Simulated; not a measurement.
# Co: a two-dimensional strain map

This session takes Co and sets out to map the energy over biaxial and axial strain.

Computed with an electronic-structure code (DFT PBEsol, scalar-relativistic, plane waves, PAW, unless a step's input says otherwise).

1 further run of the same task is left out (set aside as unsound or not needed). Runs told in other sessions of the task aren't counted.

## 1. Starting point

It takes space group P6_3/mmc (No. 194, hexagonal). The conventional cell has a = 2.455 Å, b = 2.455 Å, c = 7.965 Å, α = 90.00°, β = 90.00°, γ = 120.00°. Co (site symmetry -3m) has 12 Co at 2.44 to 2.46 Å in its first shell of neighbours. Around Co (site symmetry -6m2) lie 12 Co at 2.44 to 2.46 Å.

Structure file:

```cif
data_structure
_symmetry_space_group_name_H-M 'P 1'
_symmetry_Int_Tables_number 1
_cell_length_a 2.4552
_cell_length_b 2.4552
_cell_length_c 7.9648
_cell_angle_alpha 90.000
_cell_angle_beta 90.000
_cell_angle_gamma 120.000
_cell_volume 41.58
loop_
_atom_site_label
_atom_site_type_symbol
_atom_site_fract_x
_atom_site_fract_y
_atom_site_fract_z
_atom_site_occupancy
Co1 Co 0.00000 0.00000 0.00000 1
Co2 Co 0.33333 0.66667 0.25000 1
Co3 Co 0.00000 0.00000 0.50000 1
Co4 Co 0.66667 0.33333 0.75000 1
```

It goes back to an entry of the Materials Project.

This cell was relaxed beforehand with the same method: volume 10.40 Å³/atom, gap on the mesh none (metal), site moments up to 1.7 μB.

## 2. The reference cell

Reference values: F = -20371.9613 eV; pressure 0.19 GPa; largest force 0.000 eV/Å; gap on the mesh none (metal). It was computed beforehand with the settings of the runs below.

## 3. The scan: a two-dimensional strain map

The cell is strained by p along both x and y and by q along z, with fractional coordinates fixed.

## 4. At p = -0.050, q = -0.050

input.yaml reads:

```yaml
crystal:
  lattice:
    - [2.3324505167, 0.0, 0.0]
    - [-1.1662252583, 2.0199614005, 0.0]
    - [0.0, 0.0, 7.5665988309]
  atoms:
    - { symbol: Co, position: [0.0, 0.0, 0.0], spin: 1.81 }
    - { symbol: Co, position: [0.3333333333, 0.6666666667, 0.25], spin: 1.83 }
    - { symbol: Co, position: [0.0, 0.0, 0.5], spin: 1.81 }
    - { symbol: Co, position: [0.6666666667, 0.3333333333, 0.75], spin: 1.83 }
basis:
  ecutwfc: 420
kpoints:
  mp_grid: { grid: [24, 24, 6] }
hamiltonian:
  xc: pbesol
scf:
  occupations: { method: gaussian, width: 0.15 }
output:
  forces: true
  stress: true
  eigenvalues: true
  populations: true
magnetization:
  spin_polarized: true
```

On the command line:

```console
dft run input.yaml --threads 2 --pin off --max-ram 5120MiB --backend cpu --events-out ev --progress --plain --runs-dir out
```

What it wrote, shortened:

```text
Warning: RAYON_NUM_THREADS=2 ignored (pool sized by the plan → 2); use --threads N
[...]
Pseudopotentials: kind: paw
Pseudopotential: Co, paw, valence charge 17, recommended cutoff 420 eV (normal), Co.paw
Functional definition: PBEsol
[...]
Crystal: 4 atoms, lattice volume = 35.650 Å³
Basis set: ecut = 420 eV, 673 PW (Γ), exchange–correlation on 32×32×108 points (8 copies of the dense FFT grid, shifted against one another)
Bands: 46, of which v1, the nominal top of the filled ones, is band 34 counted from 1 (33 counted from 0)
Symmetry: 24 space group operations
Space group: P63/mmc (ITA 194), of the structure as read, at distance tolerance 3.3e-5 Å
Magnetic group: BNS 194.263 (UNI 1493), of the structure as read, at distance tolerance 3.3e-5 Å
k-points: 244 of 3456
[...]
Starting moments: Σ|m| = 7.28 μB on 4 of 4 sites
[...]
SCF iter   1: F=—  HF=-20369.906655 eV  |F-HF|=—  |Δ(HF+E_count)|=         —  Δρ=2.18e-1 (↑2.18e-1 ↓5.38e-2)  dr2=9.56e0  dr2_m=4.26e0  M=3.641 μB ∫|m|=3.761 μB  β_m=0.30  ethr=3.10e-3  ⟨swp⟩=5.2  Hψ=72400  notcnv=0  defer=435
[...]
SCF iter  13: F=-20371.093425 eV  HF=-20371.093425 eV  |F-HF|=3.40e-9  |Δ(HF+E_count)|=   4.84e-8  Δρ=2.61e-6 (↑2.61e-6 ↓1.98e-6)  dr2=3.13e-9  dr2_m=1.44e-10  M=5.815 μB ∫|m|=6.185 μB  ethr=4.53e-11  ⟨swp⟩=6.9  Hψ=101409  notcnv=0
[...]
SCF converged after 13 iterations
Magnetization: 5.8151 μB (36.9076 up, 31.0924 down)
Absolute magnetization: 6.1883 μB (∫|ρ↑−ρ↓|, with the PAW one-centre terms)
Spin contamination: 0.0575 ħ² per cell (⟨S²⟩ above its minimum at these occupations)
Per-site moments (μB) at R_I (Å): [(1.4868923546188741, 0.9578335644877852), (1.5057175582394131, 0.9578335644877854), (1.486892354618874, 0.9578335644877854), (1.5057175582394142, 0.9578335644877852)]
Free energy (F): -20371.093425 eV
[...]
E sigma→0 (E₀):  -20371.070812 eV
Entropy (-TS):   -0.045225 eV (-11.306 meV/atom)
Fermi energy:    23.424821 eV
[...]
--- Forces (eV/Å), atoms counted from 1 ---
  atom   1  Co    -0.00000000     0.00000000    -0.00000000
  atom   2  Co     0.00000000    -0.00000000     0.00000000
  atom   3  Co    -0.00000000     0.00000000     0.00000000
  atom   4  Co    -0.00000000     0.00000000     0.00000000
[...]
--- Stress (GPa, compression-positive) ---
       54.119922       0.000000       0.000000
        0.000000      54.119922       0.000000
        0.000000       0.000000      53.253460
  P = ⅓ Tr σ = 53.8311 GPa (538.311 kbar)
--- Band table (eV; the first three rows and the last of 488) ---
[...]
--- Löwdin populations: 4 sites ---
  site symbol       q [e]    m [muB]
     0     Co     16.7943     1.4884
     1     Co     16.7898     1.5035
     2     Co     16.7943     1.4884
     3     Co     16.7898     1.5035
  spilling = 0.012232 (of n_electrons = 68.000000)
```

It took 14 s on 2 threads of AMD EPYC 9R45 (Zen 5), shared host; peak memory 0.94 GiB.

By site:

| atom | moment in the atom's sphere (μB) | Löwdin electrons |
| --- | --- | --- |
| Co1 | 1.49 | 16.79 |
| Co2 | 1.51 | 16.79 |
| Co3 | 1.49 | 16.79 |
| Co4 | 1.51 | 16.79 |

The Löwdin counts miss 0.83 of the 68 electrons, which the atomic orbitals do not span, so they are no charges.

## 5. At p = -0.050, q = 0.000

input.yaml, as its differences from that of step 4:

```diff
@@ -4,3 +4,3 @@
     - [-1.1662252583, 2.0199614005, 0.0]
-    - [0.0, 0.0, 7.5665988309]
+    - [0.0, 0.0, 7.9648408746]
   atoms:
```

On the command line:

```console
dft run input.yaml --threads 2 --pin off --max-ram 5120MiB --backend cpu --events-out ev --progress --plain --runs-dir out
```

What it wrote, shortened:

```text
Warning: RAYON_NUM_THREADS=2 ignored (pool sized by the plan → 2); use --threads N
[...]
[... 3 set-up lines as earlier in the session ...]
[...]
Crystal: 4 atoms, lattice volume = 37.526 Å³
Basis set: ecut = 420 eV, 723 PW (Γ), exchange–correlation on 32×32×108 points (8 copies of the dense FFT grid, shifted against one another)
Bands: 46, of which v1, the nominal top of the filled ones, is band 34 counted from 1 (33 counted from 0)
[... 2 set-up lines as earlier in the session ...]
Magnetic group: BNS 194.263 (UNI 1493), of the structure as read, at distance tolerance 3.3e-5 Å
k-points: 244 of 3456
[...]
Starting moments: Σ|m| = 7.28 μB on 4 of 4 sites
[...]
Free energy (F): -20371.486826 eV
[...]
E sigma→0 (E₀):  -20371.466073 eV
Entropy (-TS):   -0.041505 eV (-10.376 meV/atom)
Fermi energy:    22.083764 eV
[...]
--- Forces (eV/Å), atoms counted from 1 ---
  atom   1  Co    -0.00000000     0.00000000     0.00000000
  atom   2  Co    -0.00000000    -0.00000000     0.00000000
  atom   3  Co    -0.00000000    -0.00000000     0.00000000
  atom   4  Co     0.00000000     0.00000000    -0.00000000
[...]
--- Stress (GPa, compression-positive) ---
       41.850044      -0.000000      -0.000000
       -0.000000      41.850044       0.000000
       -0.000000       0.000000      16.148385
  P = ⅓ Tr σ = 33.2828 GPa (332.828 kbar)
--- Band table (eV; the first three rows and the last of 488) ---
[...]
--- Löwdin populations: 4 sites ---
  site symbol       q [e]    m [muB]
     0     Co     16.7895     1.5662
     1     Co     16.7841     1.5841
     2     Co     16.7895     1.5662
     3     Co     16.7841     1.5841
  spilling = 0.012540 (of n_electrons = 68.000000)
```

Run time: 14 s. Hardware: 2 threads of AMD EPYC 9R45 (Zen 5), shared host; peak memory 0.96 GiB.

## 6. p = -0.050, q = 0.050

input.yaml, as its differences from that of step 5:

```diff
@@ -4,3 +4,3 @@
     - [-1.1662252583, 2.0199614005, 0.0]
-    - [0.0, 0.0, 7.9648408746]
+    - [0.0, 0.0, 8.3630829183]
   atoms:
```

On the command line:

```console
dft run input.yaml --threads 2 --pin off --max-ram 5120MiB --backend cpu --events-out ev --progress --plain --runs-dir out
```

What it wrote, shortened:

```text
[...]
SCF converged after 13 iterations
Magnetization: 6.2894 μB (37.1447 up, 30.8553 down)
Absolute magnetization: 6.7276 μB (∫|ρ↑−ρ↓|, with the PAW one-centre terms)
Spin contamination: 0.0742 ħ² per cell (⟨S²⟩ above its minimum at these occupations)
Per-site moments (μB) at R_I (Å): [(1.6164454669498485, 0.9621358381310479), (1.627122672134493, 0.9621358381310479), (1.6164454669498474, 0.9621358381310479), (1.6271226721344936, 0.9621358381310479)]
Free energy (F): -20371.520053 eV
[...]
E sigma→0 (E₀):  -20371.497257 eV
Entropy (-TS):   -0.045593 eV (-11.398 meV/atom)
Fermi energy:    20.876155 eV
[...]
--- Forces (eV/Å), atoms counted from 1 ---
  atom   1  Co     0.00000000    -0.00000000     0.00000000
  atom   2  Co    -0.00000000     0.00000000     0.00000000
  atom   3  Co     0.00000000    -0.00000000     0.00000000
  atom   4  Co     0.00000000    -0.00000000     0.00000000
[...]
--- Stress (GPa, compression-positive) ---
       32.372325       0.000000       0.000000
        0.000000      32.372325       0.000000
        0.000000       0.000000      -8.735551
  P = ⅓ Tr σ = 18.6697 GPa (186.697 kbar)
--- Band table (eV; the first three rows and the last of 488) ---
[...]
--- Löwdin populations: 4 sites ---
  site symbol       q [e]    m [muB]
     0     Co     16.7854     1.6169
     1     Co     16.7816     1.6267
     2     Co     16.7854     1.6169
     3     Co     16.7816     1.6267
  spilling = 0.012735 (of n_electrons = 68.000000)
```

Run time: 14 s. Hardware: 2 threads of AMD EPYC 9R45 (Zen 5), shared host; peak memory 0.98 GiB.

## 7. Point p = 0.000, q = -0.050

input.yaml, as its differences from that of step 6:

```diff
@@ -2,5 +2,5 @@
   lattice:
-    - [2.3324505167, 0.0, 0.0]
-    - [-1.1662252583, 2.0199614005, 0.0]
-    - [0.0, 0.0, 8.3630829183]
+    - [2.4552110702, 0.0, 0.0]
+    - [-1.2276055351, 2.1262751584, 0.0]
+    - [0.0, 0.0, 7.5665988309]
   atoms:
```

On the command line:

```console
dft run input.yaml --threads 2 --pin off --max-ram 5120MiB --backend cpu --events-out ev --progress --plain --runs-dir out
```

What it wrote, shortened:

```text
Warning: RAYON_NUM_THREADS=2 ignored (pool sized by the plan → 2); use --threads N
[...]
[... 3 set-up lines as earlier in the session ...]
[...]
Crystal: 4 atoms, lattice volume = 39.501 Å³
Basis set: ecut = 420 eV, 751 PW (Γ), exchange–correlation on 36×36×108 points (8 copies of the dense FFT grid, shifted against one another)
Bands: 46, of which v1, the nominal top of the filled ones, is band 34 counted from 1 (33 counted from 0)
[... 1 set-up line as earlier in the session ...]
Space group: P63/mmc (ITA 194), of the structure as read, at distance tolerance 3.4e-5 Å
Magnetic group: BNS 194.263 (UNI 1493), of the structure as read, at distance tolerance 3.4e-5 Å
k-points: 244 of 3456
[...]
Starting moments: Σ|m| = 7.28 μB on 4 of 4 sites
[...]
Free energy (F): -20371.787581 eV
[...]
E sigma→0 (E₀):  -20371.769229 eV
Entropy (-TS):   -0.036702 eV (-9.176 meV/atom)
Fermi energy:    20.773103 eV
[...]
--- Forces (eV/Å), atoms counted from 1 ---
  atom   1  Co    -0.00000000    -0.00000000    -0.00000000
  atom   2  Co    -0.00000000    -0.00000000     0.00000000
  atom   3  Co    -0.00000000     0.00000000     0.00000000
  atom   4  Co     0.00000000     0.00000000     0.00000000
[...]
--- Stress (GPa, compression-positive) ---
        8.405291       0.000000       0.000000
        0.000000       8.405291       0.000000
        0.000000       0.000000      28.453344
  P = ⅓ Tr σ = 15.0880 GPa (150.880 kbar)
--- Band table (eV; the first three rows and the last of 488) ---
[...]
--- Löwdin populations: 4 sites ---
  site symbol       q [e]    m [muB]
     0     Co     16.7857     1.5999
     1     Co     16.7841     1.6137
     2     Co     16.7857     1.5999
     3     Co     16.7841     1.6137
  spilling = 0.012653 (of n_electrons = 68.000000)
```

Wall time 14 s (2 threads of AMD EPYC 9R45 (Zen 5), shared host); peak memory 0.98 GiB.

## 8. Point p = 0.000, q = 0.050

input.yaml, as its differences from that of step 7:

```diff
@@ -4,3 +4,3 @@
     - [-1.2276055351, 2.1262751584, 0.0]
-    - [0.0, 0.0, 7.5665988309]
+    - [0.0, 0.0, 8.3630829183]
   atoms:
```

On the command line:

```console
dft run input.yaml --threads 2 --pin off --max-ram 5120MiB --backend cpu --events-out ev --progress --plain --runs-dir out
```

What it wrote, shortened:

```text
Warning: RAYON_NUM_THREADS=2 ignored (pool sized by the plan → 2); use --threads N
[...]
[... 3 set-up lines as earlier in the session ...]
[...]
Crystal: 4 atoms, lattice volume = 43.659 Å³
Basis set: ecut = 420 eV, 837 PW (Γ), exchange–correlation on 36×36×120 points (8 copies of the dense FFT grid, shifted against one another)
Bands: 46, of which v1, the nominal top of the filled ones, is band 34 counted from 1 (33 counted from 0)
[... 1 set-up line as earlier in the session ...]
Space group: P63/mmc (ITA 194), of the structure as read, at distance tolerance 3.5e-5 Å
Magnetic group: BNS 194.263 (UNI 1493), of the structure as read, at distance tolerance 3.5e-5 Å
k-points: 244 of 3456
[...]
Starting moments: Σ|m| = 7.28 μB on 4 of 4 sites
[...]
Free energy (F): -20371.828011 eV
[...]
E sigma→0 (E₀):  -20371.806058 eV
Entropy (-TS):   -0.043906 eV (-10.976 meV/atom)
Fermi energy:    18.465617 eV
[...]
--- Forces (eV/Å), atoms counted from 1 ---
  atom   1  Co    -0.00000000     0.00000000     0.00000000
  atom   2  Co     0.00000000    -0.00000000     0.00000000
  atom   3  Co    -0.00000000     0.00000000    -0.00000000
  atom   4  Co     0.00000000     0.00000000     0.00000000
[...]
--- Stress (GPa, compression-positive) ---
       -5.049362      -0.000000       0.000000
        0.000000      -5.049362       0.000000
        0.000000       0.000000     -19.277681
  P = ⅓ Tr σ = -9.7921 GPa (-97.921 kbar)
--- Band table (eV; the first three rows and the last of 488) ---
[...]
--- Löwdin populations: 4 sites ---
  site symbol       q [e]    m [muB]
     0     Co     16.7780     1.6980
     1     Co     16.7722     1.7122
     2     Co     16.7780     1.6980
     3     Co     16.7722     1.7122
  spilling = 0.013229 (of n_electrons = 68.000000)
```

It took 16 s on 2 threads of AMD EPYC 9R45 (Zen 5), shared host; peak memory 1 GiB.

## 9. At p = 0.050, q = -0.050

input.yaml, as its differences from that of step 8:

```diff
@@ -2,5 +2,5 @@
   lattice:
-    - [2.4552110702, 0.0, 0.0]
-    - [-1.2276055351, 2.1262751584, 0.0]
-    - [0.0, 0.0, 8.3630829183]
+    - [2.5779716237, 0.0, 0.0]
+    - [-1.2889858118, 2.2325889163, 0.0]
+    - [0.0, 0.0, 7.5665988309]
   atoms:
@@ -23,2 +23,6 @@
   populations: true
+  write_density: true
+  write_potential: true
+  elf: true
+  volumetric_format: npy
 magnetization:
```

On the command line:

```console
dft run input.yaml --threads 2 --pin off --max-ram 5120MiB --backend cpu --events-out ev --progress --plain --runs-dir out
```

What it wrote, shortened:

```text
[...]
SCF converged after 13 iterations
Magnetization: 6.5061 μB (37.2531 up, 30.7469 down)
Absolute magnetization: 7.0632 μB (∫|ρ↑−ρ↓|, with the PAW one-centre terms)
Spin contamination: 0.0981 ħ² per cell (⟨S²⟩ above its minimum at these occupations)
Per-site moments (μB) at R_I (Å): [(1.6893183774781295, 0.9928876868741123), (1.6937442463335295, 0.9928876868741126), (1.689318377478128, 0.9928876868741126), (1.6937442463335306, 0.9928876868741123)]
Free energy (F): -20371.646494 eV
[...]
E sigma→0 (E₀):  -20371.626288 eV
Entropy (-TS):   -0.040411 eV (-10.103 meV/atom)
Fermi energy:    18.501897 eV
[...]
--- Forces (eV/Å), atoms counted from 1 ---
  atom   1  Co    -0.00000000    -0.00000000    -0.00000000
  atom   2  Co    -0.00000000     0.00000000     0.00000000
  atom   3  Co    -0.00000000    -0.00000000     0.00000000
  atom   4  Co     0.00000000    -0.00000000     0.00000000
[...]
--- Stress (GPa, compression-positive) ---
      -16.657140       0.000000       0.000000
        0.000000     -16.657140       0.000000
        0.000000       0.000000      10.092519
  P = ⅓ Tr σ = -7.7406 GPa (-77.406 kbar)
--- Band table (eV; the first three rows and the last of 488) ---
[...]
--- Löwdin populations: 4 sites ---
  site symbol       q [e]    m [muB]
     0     Co     16.7788     1.6842
     1     Co     16.7821     1.6850
     2     Co     16.7788     1.6842
     3     Co     16.7821     1.6850
  spilling = 0.012916 (of n_electrons = 68.000000)
```

Wall time 15 s (2 threads of AMD EPYC 9R45 (Zen 5), shared host); peak memory 1 GiB.

Per atom:

| atom | moment in the atom's sphere (μB) | Löwdin electrons |
| --- | --- | --- |
| Co1 | 1.69 | 16.78 |
| Co2 | 1.69 | 16.78 |
| Co3 | 1.69 | 16.78 |
| Co4 | 1.69 | 16.78 |

The Löwdin counts miss 0.88 of the 68 electrons, which the atomic orbitals do not span, so they are no charges.

Density in a lattice plane of the grid's cell (edges 2.58 and 7.57 Å, at 0.000 of the third edge), which holds Co.

Ten even steps from '0' (0.27 e/Å³) to '9' (56.84 e/Å³):
```
21000001
00000000
00000000
00000000
00000000
00000000
00000000
00000000
21000001
94000004
21000001
00000000
00000000
00000000
00000000
00000000
00000000
00000000
21000001
94000004
```
Columns run along the first of these edges and rows up along the second, over one cell in 8 and 20 even steps from the bottom left corner. Atoms in the plane (fractional): Co at (0.00, 0.00), Co at (0.00, 0.50).

ELF in the same plane.

Ten even steps from ' ' (0.16) to '@' (0.98):
```
%%++    ..    ++
      ......    
......      ....
::..          ..
::..          ..
::..          ..
......      ....
      ......    
%%++    ..    ++
@@%%::  ..  ::%%
%%++    ..    ++
      ......    
......      ....
::..          ..
::..          ..
::..          ..
......      ....
      ......    
%%++    ..    ++
@@%%::  ..  ::%%
```
Columns run along the first of these edges and rows up along the second, over one cell in 8 and 20 even steps from the bottom left corner. Atoms in the plane (fractional): Co at (0.00, 0.00), Co at (0.00, 0.50).

Both are smooth fields of the valence electrons: close to the nuclei they are not physical.

Spin density (up less down) in a lattice plane of the grid's cell (edges 2.58 and 7.57 Å, at 0.000 of the third edge), which holds Co.

Ten even steps from ' ' (-0.03 e/Å³) to '@' (7.56 e/Å³):
```
::..          ..
                
                
                
                
                
                
                
::..          ..
@@--          --
::..          ..
                
                
                
                
                
                
                
::..          ..
@@--          --
```
Columns run along the first of these edges and rows up along the second, over one cell in 8 and 20 even steps from the bottom left corner. Atoms in the plane (fractional): Co at (0.00, 0.00), Co at (0.00, 0.50).

## 10. At p = 0.050, q = 0.000

input.yaml, as its differences from that of step 9:

```diff
@@ -4,3 +4,3 @@
     - [-1.2889858118, 2.2325889163, 0.0]
-    - [0.0, 0.0, 7.5665988309]
+    - [0.0, 0.0, 7.9648408746]
   atoms:
@@ -23,6 +23,2 @@
   populations: true
-  write_density: true
-  write_potential: true
-  elf: true
-  volumetric_format: npy
 magnetization:
```

On the command line:

```console
dft run input.yaml --threads 2 --pin off --max-ram 5120MiB --backend cpu --events-out ev --progress --plain --runs-dir out
```

What it wrote, shortened:

```text
[...]
SCF converged after 14 iterations
Magnetization: 6.6460 μB (37.3230 up, 30.6770 down)
Absolute magnetization: 7.2739 μB (∫|ρ↑−ρ↓|, with the PAW one-centre terms)
Spin contamination: 0.1140 ħ² per cell (⟨S²⟩ above its minimum at these occupations)
Per-site moments (μB) at R_I (Å): [(1.7287053324649575, 1.025477878784496), (1.740292992137135, 1.025477878784496), (1.7287053324649564, 1.025477878784496), (1.740292992137136, 1.025477878784496)]
Free energy (F): -20371.633342 eV
[...]
E sigma→0 (E₀):  -20371.612250 eV
Entropy (-TS):   -0.042184 eV (-10.546 meV/atom)
Fermi energy:    17.379754 eV
[...]
--- Forces (eV/Å), atoms counted from 1 ---
  atom   1  Co     0.00000000     0.00000000     0.00000000
  atom   2  Co    -0.00000000    -0.00000000    -0.00000000
  atom   3  Co     0.00000000    -0.00000000     0.00000000
  atom   4  Co     0.00000000     0.00000000     0.00000000
[...]
--- Stress (GPa, compression-positive) ---
      -22.222758       0.000000      -0.000000
       -0.000000     -22.222758      -0.000000
       -0.000000      -0.000000     -10.757624
  P = ⅓ Tr σ = -18.4010 GPa (-184.010 kbar)
--- Band table (eV; the first three rows and the last of 488) ---
[...]
--- Löwdin populations: 4 sites ---
  site symbol       q [e]    m [muB]
     0     Co     16.7751     1.7227
     1     Co     16.7736     1.7304
     2     Co     16.7751     1.7227
     3     Co     16.7736     1.7304
  spilling = 0.013272 (of n_electrons = 68.000000)
```

Wall time 15 s (2 threads of AMD EPYC 9R45 (Zen 5), shared host); peak memory 1 GiB.

(Continued in part 2 of 2.)
